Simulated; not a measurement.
# SiC: symmetry broken, then relaxed, part 2 of 3

This session takes SiC and sets out to break the symmetry and see whether a relaxation comes back.

DFT r2SCAN, scalar-relativistic, plane waves, PAW.

## Step 5: Relaxation of the disturbed structure

The COD entry's cell or inner coordinates are ideal or old and differ from later refinements, so a difference from it is no clean test against experiment.

input.yaml, as its differences from that of step 4:

```diff
@@ -34 +34,6 @@
   eigenvalues: true
+relax:
+  adjacent_minimum: "off"
+  f_tol: 0.01
+  max_steps: 80
+  cell: { stress_tol: 0.1 }
```

Started as:

```console
$ dft run input.yaml --threads 2 --pin off --max-ram 5120MiB --backend cpu --events-out ev --progress --plain --runs-dir out
```

What it wrote:

```text
Warning: RAYON_NUM_THREADS=2 ignored (pool sized by the plan → 2); use --threads N
Engine: dft, x86_64-unknown-linux-gnu
Pseudopotentials: kind: paw
Pseudopotential: Si, paw, valence charge 4, recommended cutoff 500 eV (meta_gga), Si.paw
Pseudopotential: C, paw, valence charge 4, recommended cutoff 500 eV (meta_gga), C.paw
Functional definition: r2SCAN
  parameter k0 = 0.174
  parameter k1 = 0.065
  parameter a1 = 4.9479
  exchange = r2scan_x(k0 = k0, k1 = k1, a1 = a1)
  correlation = r2scan_c
Crystal: 16 atoms, lattice volume = 165.341 Å³
Basis set: ecut = 500 eV, 4279 PW (Γ), exchange–correlation on 180×180×180 points (64 copies of the dense FFT grid, shifted against one another)
Bands: 48, of which v1, the nominal top of the filled ones, is band 32 counted from 1 (31 counted from 0)
Symmetry: 8 space group operations
Space group: P1 (ITA 1), of the structure as read, at distance tolerance 5.5e-5 Å
k-points: 36 of 64 (time reversal used)
Non-local potential: Si, projectors of the file, l = 0: 2, l = 1: 2, l = 2: 2
Non-local potential: C, projectors of the file, l = 0: 2, l = 1: 2, l = 2: 1
PAW form: soft (Blöchl's): semilocal exchange-correlation on the pseudo side does not see the compensation charge
PAW frozen core: Si, regenerated for the run's functional (the file was generated under x = pbe(κ = 0.804, μ = 0.2195149727645171), c = pbe(β = 0.06672455060314922))
PAW frozen core: C, regenerated for the run's functional (the file was generated under x = pbe(κ = 0.804, μ = 0.2195149727645171), c = pbe(β = 0.06672455060314922))
PAW one-centre angular grid: Si, 302 points (default); XC on 160 Gauss nodes
PAW one-centre angular grid: C, 302 points (default); XC on 239 of its mesh's 2573 points in the sphere
Initial density: superposition of atomic densities (neutral atoms: chi_scale 0, normalization atom), corrected by the library's trained network
Initial wavefunctions: pseudopotential atomic-orbital guess
Functional: x = r2scan, c = r2scan; τ floored in thin density (d = 2e-4 eV/Å³)
SCF iter   1: F=—  HF=-7120.379215 eV  |F-HF|=—  |Δ(HF+E_count)|=         —  Δρ=6.75e-3  dr2=6.97e-2  dr2_τ=1.86e0  ethr=1.77e-3  ⟨swp⟩=6.9  Hψ=8614  notcnv=0  defer=62
preconditioner: auto → Resta (q_TF=auto, 2.329 Å⁻¹)  ε∞=4.4  [insulator: Δε(μ)=0.585 eV  Ē_g=12.514 eV  σ=0.050 eV  W_gap=1.00  n_scr=26 (ndim 8)  ℏωp=23.1 eV  f_vac=0.000  D(μ)=0.00/eV (n_scr^D=0)  ε∞_Penn≈4.4]
SCF iter   2: F=—  HF=-7120.676255 eV  |F-HF|=—  |Δ(HF+E_count)|=   2.97e-1  Δρ=4.99e-3  dr2=3.22e-2  dr2_τ=4.53e-4  ethr=1.09e-4  ⟨swp⟩=2.0  Hψ=3411  notcnv=0  defer=333
SCF iter   3: F=—  HF=-7120.673079 eV  |F-HF|=—  |Δ(HF+E_count)|=   3.18e-3  Δρ=1.52e-3  dr2=3.81e-3  dr2_τ=1.23e-4  ethr=5.03e-5  ⟨swp⟩=2.0  Hψ=2790  notcnv=0  defer=333
SCF iter   4: F=—  HF=-7120.673024 eV  |F-HF|=—  |Δ(HF+E_count)|=   5.45e-5  Δρ=1.87e-4  dr2=4.37e-5  dr2_τ=1.02e-5  ethr=5.95e-6  ⟨swp⟩=2.0  Hψ=2457  notcnv=0  defer=333
SCF iter   5: F=—  HF=-7120.672998 eV  |F-HF|=—  |Δ(HF+E_count)|=   2.58e-5  Δρ=8.01e-5  dr2=7.82e-6  dr2_τ=2.48e-7  ethr=6.83e-8  ⟨swp⟩=2.4  Hψ=2318  notcnv=0  defer=333
SCF iter   6: F=—  HF=-7120.673002 eV  |F-HF|=—  |Δ(HF+E_count)|=   3.96e-6  Δρ=8.89e-6  dr2=1.23e-7  dr2_τ=3.79e-9  ethr=1.22e-8  ⟨swp⟩=2.0  Hψ=2229  notcnv=0  defer=333
SCF iter   7: F=-7120.673002 eV  HF=-7120.673002 eV  |F-HF|=9.56e-10  |Δ(HF+E_count)|=   7.39e-8  Δρ=2.17e-6  dr2=7.44e-9  dr2_τ=1.64e-10  ethr=1.56e-10  ⟨swp⟩=11.9  Hψ=8940  notcnv=0
SCF 1 converged in 7 iterations: F = -7120.673002 eV  dr2 = 7.44e-9
relax step   1: F+E_penalty+E_count = -7120.67300246 eV  Δ(F+E_penalty+E_count) = +0.000e0 eV  max|allowed force component| = 5.974e0 eV/Å  Δτ_max = 0.0000 Å  P = +16.289 GPa  Ω = 165.341 Å³  (7 SCF iters, dr2 threshold 1.00e-7 eV, accepted)
Crystal: 16 atoms, lattice volume = 167.645 Å³
Basis set: ecut = 500 eV, 4237 PW (Γ), exchange–correlation on 180×180×180 points (64 copies of the dense FFT grid, shifted against one another)
Initial density: handed on by an earlier stage of this run
Initial wavefunctions: those handed on with the density
iter 1 solved again at ethr=5.91e-4 eV; its pass at ethr=3.10e-3 eV (dr2=3.78e-1 eV) is discarded
SCF iter   1: F=—  HF=-7126.250096 eV  |F-HF|=—  |Δ(HF+E_count)|=         —  Δρ=1.60e-2  dr2=3.78e-1  dr2_τ=4.65e-1  ethr=5.91e-4  ⟨swp⟩=3.1  Hψ=10117  notcnv=0  defer=1
preconditioner: auto → Resta (q_TF=auto, 2.324 Å⁻¹)  ε∞=4.4  [insulator: Δε(μ)=1.389 eV  Ē_g=12.528 eV  σ=0.050 eV  W_gap=1.00  n_scr=28 (ndim 8)  ℏωp=22.9 eV  f_vac=0.000  D(μ)=0.00/eV (n_scr^D=0)  ε∞_Penn≈4.4]
SCF iter   2: F=—  HF=-7126.185671 eV  |F-HF|=—  |Δ(HF+E_count)|=   6.44e-2  Δρ=8.44e-3  dr2=1.08e-1  dr2_τ=8.58e-4  ethr=5.91e-4  ⟨swp⟩=2.1  Hψ=2385  notcnv=0  defer=14
SCF iter   3: F=—  HF=-7126.172521 eV  |F-HF|=—  |Δ(HF+E_count)|=   1.32e-2  Δρ=1.10e-3  dr2=1.36e-3  dr2_τ=9.69e-5  ethr=1.69e-4  ⟨swp⟩=3.0  Hψ=3341  notcnv=0  defer=14
SCF iter   4: F=—  HF=-7126.173802 eV  |F-HF|=—  |Δ(HF+E_count)|=   1.28e-3  Δρ=3.02e-4  dr2=1.24e-4  dr2_τ=1.33e-5  ethr=2.12e-6  ⟨swp⟩=2.0  Hψ=2805  notcnv=0  defer=14
SCF iter   5: F=—  HF=-7126.173880 eV  |F-HF|=—  |Δ(HF+E_count)|=   7.79e-5  Δρ=5.00e-5  dr2=2.84e-6  dr2_τ=4.92e-7  ethr=1.93e-7  ⟨swp⟩=2.0  Hψ=2854  notcnv=0  defer=14
SCF iter   6: F=-7126.173881 eV  HF=-7126.173881 eV  |F-HF|=1.14e-7  |Δ(HF+E_count)|=   8.80e-7  Δρ=1.35e-5  dr2=1.27e-7  dr2_τ=7.51e-9  ethr=2.50e-9  ⟨swp⟩=8.8  Hψ=8420  notcnv=0
SCF 2 converged in 6 iterations: F = -7126.173881 eV  dr2 = 1.27e-7
relax step   2: F+E_penalty+E_count = -7126.17388088 eV  Δ(F+E_penalty+E_count) = -5.501e0 eV  max|allowed force component| = 3.288e0 eV/Å  Δτ_max = 0.0780 Å  P = +7.231 GPa  Ω = 167.645 Å³  energy of the carried Pulay correction = -3.664e-4 eV  (6 SCF iters, dr2 threshold 1.60e-6 eV, accepted)
Crystal: 16 atoms, lattice volume = 162.951 Å³
Basis set: ecut = 500 eV, 4135 PW (Γ), exchange–correlation on 180×180×180 points (64 copies of the dense FFT grid, shifted against one another)
iter 1 solved again at ethr=1.22e-3 eV; its pass at ethr=3.10e-3 eV (dr2=7.82e-1 eV) is discarded
SCF iter   1: F=—  HF=-7130.587371 eV  |F-HF|=—  |Δ(HF+E_count)|=         —  Δρ=2.38e-2  dr2=7.88e-1  dr2_τ=3.47e-1  ethr=1.22e-3  ⟨swp⟩=2.6  Hψ=10268  notcnv=0
preconditioner: auto → Resta (q_TF=auto, 2.335 Å⁻¹)  ε∞=4.2  [insulator: Δε(μ)=1.557 eV  Ē_g=12.928 eV  σ=0.050 eV  W_gap=1.00  n_scr=26 (ndim 8)  ℏωp=23.3 eV  f_vac=0.000  D(μ)=0.00/eV (n_scr^D=0)  ε∞_Penn≈4.2]
SCF iter   2: F=—  HF=-7130.438955 eV  |F-HF|=—  |Δ(HF+E_count)|=   1.48e-1  Δρ=1.25e-2  dr2=2.14e-1  dr2_τ=1.13e-3  ethr=1.22e-3  ⟨swp⟩=3.8  Hψ=3161  notcnv=0  defer=21
SCF iter   3: F=—  HF=-7130.355391 eV  |F-HF|=—  |Δ(HF+E_count)|=   8.36e-2  Δρ=8.06e-4  dr2=7.33e-4  dr2_τ=3.73e-5  ethr=3.35e-4  ⟨swp⟩=3.6  Hψ=3353  notcnv=0  defer=28
SCF iter   4: F=—  HF=-7130.355644 eV  |F-HF|=—  |Δ(HF+E_count)|=   2.53e-4  Δρ=1.83e-4  dr2=5.37e-5  dr2_τ=2.98e-6  ethr=1.15e-6  ⟨swp⟩=2.1  Hψ=2968  notcnv=0  defer=28
SCF iter   5: F=—  HF=-7130.355653 eV  |F-HF|=—  |Δ(HF+E_count)|=   9.19e-6  Δρ=3.15e-5  dr2=1.77e-6  dr2_τ=1.84e-7  ethr=8.39e-8  ⟨swp⟩=2.9  Hψ=2740  notcnv=0  defer=28
SCF iter   6: F=-7130.355653 eV  HF=-7130.355653 eV  |F-HF|=4.33e-8  |Δ(HF+E_count)|=   4.22e-7  Δρ=1.02e-5  dr2=1.48e-7  dr2_τ=2.57e-8  ethr=2.50e-9  ⟨swp⟩=12.0  Hψ=8696  notcnv=0
SCF 3 converged in 6 iterations: F = -7130.355653 eV  dr2 = 1.48e-7
relax step   3: F+E_penalty+E_count = -7130.35565331 eV  Δ(F+E_penalty+E_count) = -4.182e0 eV  max|allowed force component| = 8.247e-1 eV/Å  Δτ_max = 0.0448 Å  P = +3.914 GPa  Ω = 162.951 Å³  energy of the carried Pulay correction = +3.854e-4 eV  (6 SCF iters, dr2 threshold 1.60e-6 eV, accepted)
Crystal: 16 atoms, lattice volume = 165.272 Å³
iter 1 solved again at ethr=1.62e-4 eV; its pass at ethr=3.10e-3 eV (dr2=1.03e-1 eV) is discarded
SCF iter   1: F=—  HF=-7130.686997 eV  |F-HF|=—  |Δ(HF+E_count)|=         —  Δρ=8.09e-3  dr2=1.05e-1  dr2_τ=7.74e-2  ethr=1.62e-4  ⟨swp⟩=3.7  Hψ=8451  notcnv=0  defer=1
preconditioner: auto → Resta (q_TF=auto, 2.329 Å⁻¹)  ε∞=4.3  [insulator: Δε(μ)=1.664 eV  Ē_g=12.807 eV  σ=0.050 eV  W_gap=1.00  n_scr=26 (ndim 8)  ℏωp=23.1 eV  f_vac=0.000  D(μ)=0.00/eV (n_scr^D=0)  ε∞_Penn≈4.3]
SCF iter   2: F=—  HF=-7130.671707 eV  |F-HF|=—  |Δ(HF+E_count)|=   1.53e-2  Δρ=4.04e-3  dr2=2.58e-2  dr2_τ=3.27e-4  ethr=1.62e-4  ⟨swp⟩=3.4  Hψ=3313  notcnv=0  defer=2
SCF iter   3: F=—  HF=-7130.663901 eV  |F-HF|=—  |Δ(HF+E_count)|=   7.81e-3  Δρ=4.39e-4  dr2=1.97e-4  dr2_τ=4.97e-5  ethr=4.03e-5  ⟨swp⟩=2.4  Hψ=2723  notcnv=0
SCF iter   4: F=—  HF=-7130.663954 eV  |F-HF|=—  |Δ(HF+E_count)|=   5.26e-5  Δρ=1.46e-4  dr2=2.24e-5  dr2_τ=1.19e-6  ethr=3.08e-7  ⟨swp⟩=2.2  Hψ=2835  notcnv=0
SCF iter   5: F=-7130.663971 eV  HF=-7130.663971 eV  |F-HF|=4.20e-8  |Δ(HF+E_count)|=   1.68e-5  Δρ=1.51e-5  dr2=4.06e-7  dr2_τ=2.22e-8  ethr=2.50e-9  ⟨swp⟩=13.8  Hψ=10219  notcnv=0
the search or the solves at the SCF's close seem to have found levels that the self-consistency loop had missed (the run counts 3). By its estimate they hold under 1e-12 electrons; where the run keeps them, the occupations were computed again with them
SCF 4 converged in 5 iterations: F = -7130.663971 eV  dr2 = 4.06e-7
relax step   4: F+E_penalty+E_count = -7130.66397058 eV  Δ(F+E_penalty+E_count) = -3.083e-1 eV  max|allowed force component| = 9.666e-3 eV/Å  Δτ_max = 0.0274 Å  P = +0.112 GPa  Ω = 165.272 Å³  energy of the carried Pulay correction = +1.106e-5 eV  (5 SCF iters, dr2 threshold 1.60e-6 eV, accepted)
Crystal: 16 atoms, lattice volume = 165.353 Å³
iter 1 solved again at ethr=6.84e-8 eV; its pass at ethr=3.10e-3 eV (dr2=4.38e-5 eV) is discarded
SCF iter   1: F=—  HF=-7130.664053 eV  |F-HF|=—  |Δ(HF+E_count)|=         —  Δρ=1.54e-4  dr2=4.36e-5  dr2_τ=1.78e-5  ethr=6.84e-8  ⟨swp⟩=2.2  Hψ=5665  notcnv=0
preconditioner: auto → Resta (q_TF=auto, 2.329 Å⁻¹)  ε∞=4.2  [insulator: Δε(μ)=1.711 eV  Ē_g=12.821 eV  σ=0.050 eV  W_gap=1.00  n_scr=26 (ndim 8)  ℏωp=23.1 eV  f_vac=0.000  D(μ)=0.00/eV (n_scr^D=0)  ε∞_Penn≈4.2]
SCF iter   2: F=—  HF=-7130.664051 eV  |F-HF|=—  |Δ(HF+E_count)|=   2.03e-6  Δρ=6.82e-5  dr2=8.32e-6  dr2_τ=3.39e-7  ethr=6.82e-8  ⟨swp⟩=2.1  Hψ=2847  notcnv=0
SCF iter   3: F=—  HF=-7130.664050 eV  |F-HF|=—  |Δ(HF+E_count)|=   1.01e-6  Δρ=1.51e-5  dr2=3.19e-7  dr2_τ=1.25e-8  ethr=1.30e-8  ⟨swp⟩=2.6  Hψ=2741  notcnv=0
SCF iter   4: F=-7130.664050 eV  HF=-7130.664050 eV  |F-HF|=5.15e-9  |Δ(HF+E_count)|=   1.15e-7  Δρ=2.62e-6  dr2=8.59e-9  dr2_τ=2.31e-10  ethr=1.57e-10  ⟨swp⟩=9.9  Hψ=7801  notcnv=0
SCF 5 converged in 4 iterations: F = -7130.664050 eV  dr2 = 8.59e-9
relax step   5: F+E_penalty+E_count = -7130.66404985 eV  Δ(F+E_penalty+E_count) = -7.927e-5 eV  max|allowed force component| = 1.841e-4 eV/Å  Δτ_max = 0.0003 Å  P = -0.001 GPa  Ω = 165.353 Å³  energy of the carried Pulay correction = -1.893e-6 eV  (4 SCF iters, dr2 threshold 1.00e-7 eV, accepted)
Initial wavefunctions: pseudopotential atomic-orbital guess (no wavefunctions were taken with the density)
iter 1 solved again at ethr=1.24e-7 eV; its pass at ethr=3.10e-3 eV (dr2=7.95e-5 eV) is discarded
SCF iter   1: F=—  HF=-7130.664119 eV  |F-HF|=—  |Δ(HF+E_count)|=         —  Δρ=2.88e-6  dr2=9.91e-9  dr2_τ=4.23e-10  ethr=1.24e-7  ⟨swp⟩=3.0  Hψ=13520  notcnv=0
eigensolver tolerance schedule: the retry pair's looser diagonalisation over-reported the residual by 8024.70 of it (diagonalisation noise at 0.47 of the residual, at the tolerance the schedule requests for it); recorded, not acted on — ethr = c·dr2/N_el stays at c = 1.0e-1
preconditioner: auto → Resta (q_TF=auto, 2.329 Å⁻¹)  ε∞=4.2  [insulator: Δε(μ)=1.713 eV  Ē_g=12.822 eV  σ=0.050 eV  W_gap=1.00  n_scr=26 (ndim 8)  ℏωp=23.1 eV  f_vac=0.000  D(μ)=0.00/eV (n_scr^D=0)  ε∞_Penn≈4.2]
SCF iter   2: F=—  HF=-7130.664050 eV  |F-HF|=—  |Δ(HF+E_count)|=   6.91e-5  Δρ=1.64e-6  dr2=3.76e-9  dr2_τ=1.79e-10  ethr=1.55e-11  ⟨swp⟩=3.0  Hψ=3403  notcnv=0
SCF iter   3: F=—  HF=-7130.664050 eV  |F-HF|=—  |Δ(HF+E_count)|=   2.47e-9  Δρ=7.98e-7  dr2=8.47e-10  dr2_τ=2.18e-10  ethr=5.88e-12  ⟨swp⟩=2.0  Hψ=2843  notcnv=0
SCF iter   4: F=-7130.664050 eV  HF=-7130.664050 eV  |F-HF|=7.73e-11  |Δ(HF+E_count)|=  1.13e-10  Δρ=3.21e-7  dr2=1.49e-10  dr2_τ=2.18e-11  ethr=1.00e-12  ⟨swp⟩=7.1  Hψ=6108  notcnv=0
SCF 6 converged in 4 iterations: F = -7130.664050 eV  dr2 = 1.49e-10
relax step   6: F+E_penalty+E_count = -7130.66404985 eV  Δ(F+E_penalty+E_count) = -1.057e-9 eV  max|allowed force component| = 1.919e-4 eV/Å  Δτ_max = 0.0000 Å  P = -0.005 GPa  Ω = 165.353 Å³  stress off target by 1.21e-2 GPa  SCF on the basis re-selected at this cell (its energy is not comparable with the rows above)  (4 SCF iters)
basis re-selected at this cell: Δ(F+E_penalty+E_count) = -1.057e-9 eV, ΔP = -0.005 GPa vs the last step (what re-selecting the basis moved, of the pressure what is left beyond the Pulay correction that the steps carried, after the strain that the cell walked since its last selection, with what the two solves' SCF thresholds leave and, on support functions, any second-order correction that the steps lacked; it is no measure of the basis error at this ecutwfc). This SCF's stress stands 1.21e-2 GPa from its target on what of the cell is left free (relax.cell.stress_tol is 1.00e-1 GPa) and its largest allowed force component is 1.92e-4 eV/Å (relax.f_tol is 1.00e-2 eV/Å): within both
SCF converged after 4 iterations
Free energy (F): -7130.664050 eV
Harris-Foulkes:  -7130.664050 eV  (|F-HF|=7.73e-11)
Internal energy: -7130.664050 eV  (E = F + TS)
E sigma→0 (E₀):  -7130.664050 eV
Fermi energy:    10.232326 eV
--- Per-component energies (eV) ---
  E_band       = 204.494011
  E_kinetic    = 1088.334740
  E_local      = -828.536075  (includes V_loc(G=0)·N_el)
  E_nonlocal   = 402.950013
  E_hartree    = 259.721646
  E_xc         = -810.861775
  E_vxc        = -949.092781  (∫ρ·V_xc dr)
  E_paw        = -4962.352780  (= ΣΔE_a)
  E_vpaw       = -73.153331  (= ΣTr[D̂ρ^β])
  E_aug_tail   = 0.000065  (compensation charges beyond the density's cutoff)
  E_vtau       = 44.548357  (kinetic-family band-sum trace: ∫τ·v_τ [+ j·A + Jᵃ·Aᵃ] dr)
  E_ewald      = -2279.110231
  E_core_change = -0.809654  (= ΣΔE_core)
  E_smearing   = -0.000000  (= −TS)
  E_closure    = -0.000000  (closes the sum)
  Σ components = -7130.664050   (vs F -7130.664050, Δ=0.00e0)
--- Forces (eV/Å), atoms counted from 1 ---
  atom   1  Si    -0.00019173     0.00000376    -0.00009905
  atom   2  Si    -0.00019173     0.00000376    -0.00009905
  atom   3  Si    -0.00019173     0.00000376    -0.00009905
  atom   4  Si    -0.00019173     0.00000376    -0.00009905
  atom   5  Si    -0.00019173     0.00000376    -0.00009905
  atom   6  Si    -0.00019173     0.00000376    -0.00009905
  atom   7  Si    -0.00019173     0.00000376    -0.00009905
  atom   8  Si    -0.00019173     0.00000376    -0.00009905
  atom   9  C      0.00019199    -0.00000394     0.00009939
  atom  10  C      0.00019199    -0.00000394     0.00009939
  atom  11  C      0.00019199    -0.00000394     0.00009939
  atom  12  C      0.00019199    -0.00000394     0.00009939
  atom  13  C      0.00019199    -0.00000394     0.00009939
  atom  14  C      0.00019199    -0.00000394     0.00009939
  atom  15  C      0.00019199    -0.00000394     0.00009939
  atom  16  C      0.00019199    -0.00000394     0.00009939
  max |Σ_I F_I| component: 2.70e-6 eV/Å
--- Stress (GPa, compression-positive) ---
       -0.004998      -0.003182       0.002858
       -0.003182      -0.005268       0.004211
        0.002858       0.004211      -0.005283
  P = ⅓ Tr σ = -0.0052 GPa (-0.052 kbar)
--- Band table (eV; the first three rows and the last of 36) ---
  k-point 0: bands = ["-6.8135", "-3.1843", "-3.1841", "-3.1841", "-3.1841", "-1.7186", "-1.7186", "-1.7186", "0.5499", "0.5499", "0.5500", "0.5500", "1.3188", "1.3188", "1.3188", "6.0414", "6.0415", "6.0415", "6.0417", "6.0417", "6.0418", "8.2705", "8.2705", "8.2706", "8.2706", "8.2706", "8.2707", "8.2707", "8.2708", "9.3758", "9.3759", "9.3761", "11.0887", "11.0887", "11.0887", "14.1986", "14.1986", "14.1986", "15.3635", "15.3635", "15.3636", "15.3640", "16.1912", "17.1223", "17.1223", "17.1224", "17.1225", "17.1225"]
  k-point 1: bands = ["-6.4976", "-4.1907", "-3.1009", "-3.1008", "-3.1007", "-2.1606", "-2.1606", "-2.1606", "1.0052", "1.0052", "1.0053", "1.9970", "1.9970", "1.9970", "2.0684", "5.1645", "5.1647", "5.1647", "6.2863", "6.2864", "6.2866", "7.1458", "7.1458", "7.1459", "7.8215", "7.8216", "7.8218", "7.8305", "8.3962", "8.3964", "9.1659", "9.1660", "12.0256", "12.0257", "12.0258", "15.2668", "15.2669", "15.2672", "15.3242", "15.3243", "15.3244", "15.5096", "16.4244", "17.1931", "17.1932", "17.1934", "17.3933", "17.3935"]
  k-point 2: bands = ["-5.5765", "-5.5765", "-2.7706", "-2.7706", "-2.7705", "-2.7705", "-2.7705", "-2.7705", "2.0442", "2.0442", "2.0443", "2.0443", "2.0444", "2.0444", "4.9031", "4.9031", "5.2800", "5.2800", "5.2800", "5.2800", "5.2800", "5.2800", "6.9617", "6.9617", "6.9618", "6.9618", "6.9620", "6.9620", "8.7411", "8.7411", "8.7412", "8.7412", "13.5572", "13.5572", "13.5573", "13.5573", "13.5575", "13.5575", "15.9310", "15.9310", "17.8600", "17.8600", "17.8603", "17.8603", "18.0024", "18.0024", "18.0025", "18.0025"]
  k-point 35: bands = ["-5.5765", "-5.5765", "-2.7705", "-2.7705", "-2.7705", "-2.7705", "-2.7705", "-2.7705", "2.0442", "2.0442", "2.0443", "2.0443", "2.0443", "2.0443", "4.9028", "4.9028", "5.2799", "5.2799", "5.2799", "5.2799", "5.2800", "5.2800", "6.9619", "6.9619", "6.9620", "6.9620", "6.9620", "6.9620", "8.7413", "8.7413", "8.7414", "8.7414", "13.5574", "13.5574", "13.5574", "13.5574", "13.5575", "13.5575", "15.9314", "15.9314", "17.8603", "17.8603", "17.8603", "17.8603", "18.0021", "18.0021", "18.0022", "18.0022"]
--- Relaxed structure (5 steps of the walk, 5 accepted, 1 SCFs on fresh bases) ---
  F+E_penalty+E_count = -7130.66404985 eV   max|allowed force component| = 1.919e-4 eV/Å   (the final SCF, on the basis selected at the relaxed cell)
  cell:  # Å, volume = 165.3527 Å³
    - [4.356414726058291, 6.403863359145464e-5, -4.3564190918286485]
    - [4.7827785333672416e-5, 4.356435111223829, -4.356435302676906]
    - [4.3564150354898965, 4.356419209807177, -6.372920198523489e-5]
  atoms:
    - { symbol: Si, position: [0.5000006907475794, -7.757740914104971e-7, 1.2383005623672894e-6] }
    - { symbol: Si, position: [0.5000006907475791, -7.75774091354986e-7, 0.5000012383005622] }
    - { symbol: Si, position: [0.5000006907475794, 0.49999922422590865, 1.2383005624228005e-6] }
    - { symbol: Si, position: [0.5000006907475794, 0.4999992242259085, 0.5000012383005619] }
    - { symbol: Si, position: [1.0000006907475794, -7.757740914104971e-7, 1.2383005624228005e-6] }
    - { symbol: Si, position: [1.0000006907475791, -7.757740914104971e-7, 0.5000012383005622] }
    - { symbol: Si, position: [1.0000006907475794, 0.49999922422590853, 1.2383005624228005e-6] }
    - { symbol: Si, position: [1.0000006907475791, 0.4999992242259086, 0.5000012383005622] }
    - { symbol: C, position: [0.12499930925242053, 0.12500077577409147, 0.12499876169943763] }
    - { symbol: C, position: [0.12499930925242059, 0.12500077577409135, 0.6249987616994377] }
    - { symbol: C, position: [0.12499930925242059, 0.6250007757740914, 0.12499876169943763] }
    - { symbol: C, position: [0.12499930925242037, 0.6250007757740916, 0.6249987616994377] }
    - { symbol: C, position: [0.6249993092524204, 0.12500077577409147, 0.12499876169943774] }
    - { symbol: C, position: [0.6249993092524206, 0.1250007757740913, 0.6249987616994375] }
    - { symbol: C, position: [0.6249993092524204, 0.6250007757740914, 0.12499876169943769] }
    - { symbol: C, position: [0.6249993092524203, 0.6250007757740915, 0.6249987616994376] }
```

Wall time 2.6 min (2 threads of Oxide Virtual Turin-like (Zen 5), shared host); peak memory 0.9 GiB.

Relaxation path:

| step | E - E(step 1) (eV/cell) | largest force component (eV/Å) | pressure (GPa) | volume (Å³) |
| --- | --- | --- | --- | --- |
| 1 | 0.0000 | 5.9745 | 16.29 | 165.34 |
| 2 | -5.5009 | 3.2880 | 7.23 | 167.65 |
| 3 | -9.6827 | 0.8247 | 3.91 | 162.95 |
| 4 | -9.9910 | 0.0097 | 0.11 | 165.27 |
| 5 | -9.9910 | 0.0002 | 0.00 | 165.35 |
| 6 | -9.9910 | 0.0002 | -0.01 | 165.35 |

Step 1 is the start. Step 6 repeats the geometry before it on a plane-wave basis chosen anew for that cell, so its energy need not be comparable with the rows above.

|  | before | after | change |
| --- | --- | --- | --- |
| a (Å) | 6.161 | 6.161 | 0.0 % |
| b (Å) | 6.161 | 6.161 | 0.0 % |
| c (Å) | 6.161 | 6.161 | 0.0 % |
| volume (Å³/atom) | 10.33 | 10.33 | 0.0 % |
| shortest distance (Å) | 1.597 | 1.886 | +18.1 % |
| space group (0.01 Å) | P1 | F-43m | changed |

(Part 2 of 3 ends here.)
